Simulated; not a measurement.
**K2NaBiF6: normal modes**

This session takes K2NaBiF6 and sets out to relax the cell and compute the harmonic modes.

Computed with an electronic-structure code (DFT PBEsol, scalar-relativistic, plane waves, PAW, unless a step's input says otherwise).

2 further runs of the same task are left out: 2 that didn't finish.

## 1. The system as given

Symmetry: Fm-3m, No. 225, cubic system. The conventional cell has a = 9.082 Å, b = 9.082 Å, c = 9.082 Å, α = 90.00°, β = 90.00°, γ = 90.00°. K (site symmetry -43m) has 12 F at 3.21 Å as nearest neighbours. Na (site symmetry m-3m) is surrounded by 6 F at 2.28 Å. Around Bi (site symmetry m-3m) lie 6 F at 2.26 Å. F (site symmetry 4mm) is surrounded by 1 Bi at 2.26 Å and 1 Na at 2.28 Å and 4 K at 3.21 Å.

Structure file:

```cif
data_structure
_symmetry_space_group_name_H-M 'Fm-3m'
_symmetry_Int_Tables_number 225
_cell_length_a 9.0819
_cell_length_b 9.0819
_cell_length_c 9.0819
_cell_angle_alpha 90.000
_cell_angle_beta 90.000
_cell_angle_gamma 90.000
_cell_volume 749.09
loop_
_atom_site_label
_atom_site_type_symbol
_atom_site_symmetry_multiplicity
_atom_site_Wyckoff_symbol
_atom_site_fract_x
_atom_site_fract_y
_atom_site_fract_z
_atom_site_occupancy
K1 K 8 c 0.25000 0.25000 0.75000 1
Na1 Na 4 b 0.50000 0.00000 0.00000 1
Bi1 Bi 4 a 0.00000 0.00000 0.00000 1
F1 F 24 e 0.24933 0.00000 0.00000 1
```

The structure comes from the Materials Project (structure only).

## 2. Quick check of gap, pressure and forces

The input, input.yaml:

```yaml
crystal:
  lattice:
    - [0.0, 4.540956, 4.540956]
    - [4.540956, 0.0, 4.540956]
    - [4.540956, 4.540956, 0.0]
  atoms:
    - { symbol: K, position: [0.75, 0.75, 0.75] }
    - { symbol: K, position: [0.25, 0.25, 0.25] }
    - { symbol: Na, position: [0.5, 0.5, 0.5] }
    - { symbol: Bi, position: [0.0, 0.0, 0.0] }
    - { symbol: F, position: [0.750671, 0.249329, 0.249329] }
    - { symbol: F, position: [0.249329, 0.249329, 0.750671] }
    - { symbol: F, position: [0.249329, 0.750671, 0.750671] }
    - { symbol: F, position: [0.249329, 0.750671, 0.249329] }
    - { symbol: F, position: [0.750671, 0.249329, 0.750671] }
    - { symbol: F, position: [0.750671, 0.750671, 0.249329] }
basis:
  ecutwfc: 420
kpoints:
  mp_grid: { grid: [4, 4, 4] }
hamiltonian:
  xc: pbesol
scf:
  occupations: { method: gaussian, width: 0.1 }
output:
  forces: true
  stress: true
  eigenvalues: true
```

Started as:

```sh
$ dft run input.yaml --threads 2 --pin off --max-ram 5120MiB --backend cpu --events-out ev --progress --plain --runs-dir out
```

What it wrote, shortened:

```text
Warning: RAYON_NUM_THREADS=2 ignored (pool sized by the plan → 2); use --threads N
[...]
Pseudopotentials: kind: paw
Pseudopotential: K, paw, valence charge 9, recommended cutoff 420 eV (normal), K.paw
Pseudopotential: Na, paw, valence charge 9, recommended cutoff 420 eV (normal), Na.paw
Pseudopotential: Bi, paw, valence charge 15, recommended cutoff 420 eV (normal), Bi.paw
Pseudopotential: F, paw, valence charge 7, recommended cutoff 420 eV (normal), F.paw
Functional definition: PBEsol
[...]
Crystal: 10 atoms, lattice volume = 187.272 Å³
Basis set: ecut = 420 eV, 3695 PW (Γ), exchange–correlation on 90×90×90 points (8 copies of the dense FFT grid, shifted against one another)
[...]
E sigma→0 (E₀):  -21561.790340 eV
Fermi energy:    4.857279 eV
[...]
--- Forces (eV/Å), atoms counted from 1 ---
  atom   1  K      0.00000000    -0.00000000    -0.00000000
  atom   2  K      0.00000000     0.00000000     0.00000000
  atom   3  Na     0.00000000    -0.00000000    -0.00000000
  atom   4  Bi    -0.00000000     0.00000000     0.00000000
  atom   5  F     -0.17470931    -0.00000000     0.00000000
  atom   6  F     -0.00000000     0.00000000    -0.17470931
  atom   7  F      0.17470931     0.00000000     0.00000000
  atom   8  F      0.00000000    -0.17470931     0.00000000
[...]
--- Stress (GPa, compression-positive) ---
       -1.928545      -0.000000      -0.000000
       -0.000000      -1.928545       0.000000
       -0.000000       0.000000      -1.928545
  P = ⅓ Tr σ = -1.9285 GPa (-19.285 kbar)
--- Band table (eV; the first three rows and the last of 8) ---
[...]
```

Wall time 2.9 s (2 threads of Arm Neoverse V1, shared host); peak memory 0.49 GiB.

The probe gives pressure -1.9 GPa, largest force 0.17 eV/Å, gap on this mesh 4.72 eV.

(Continued in part 2 of 3.)
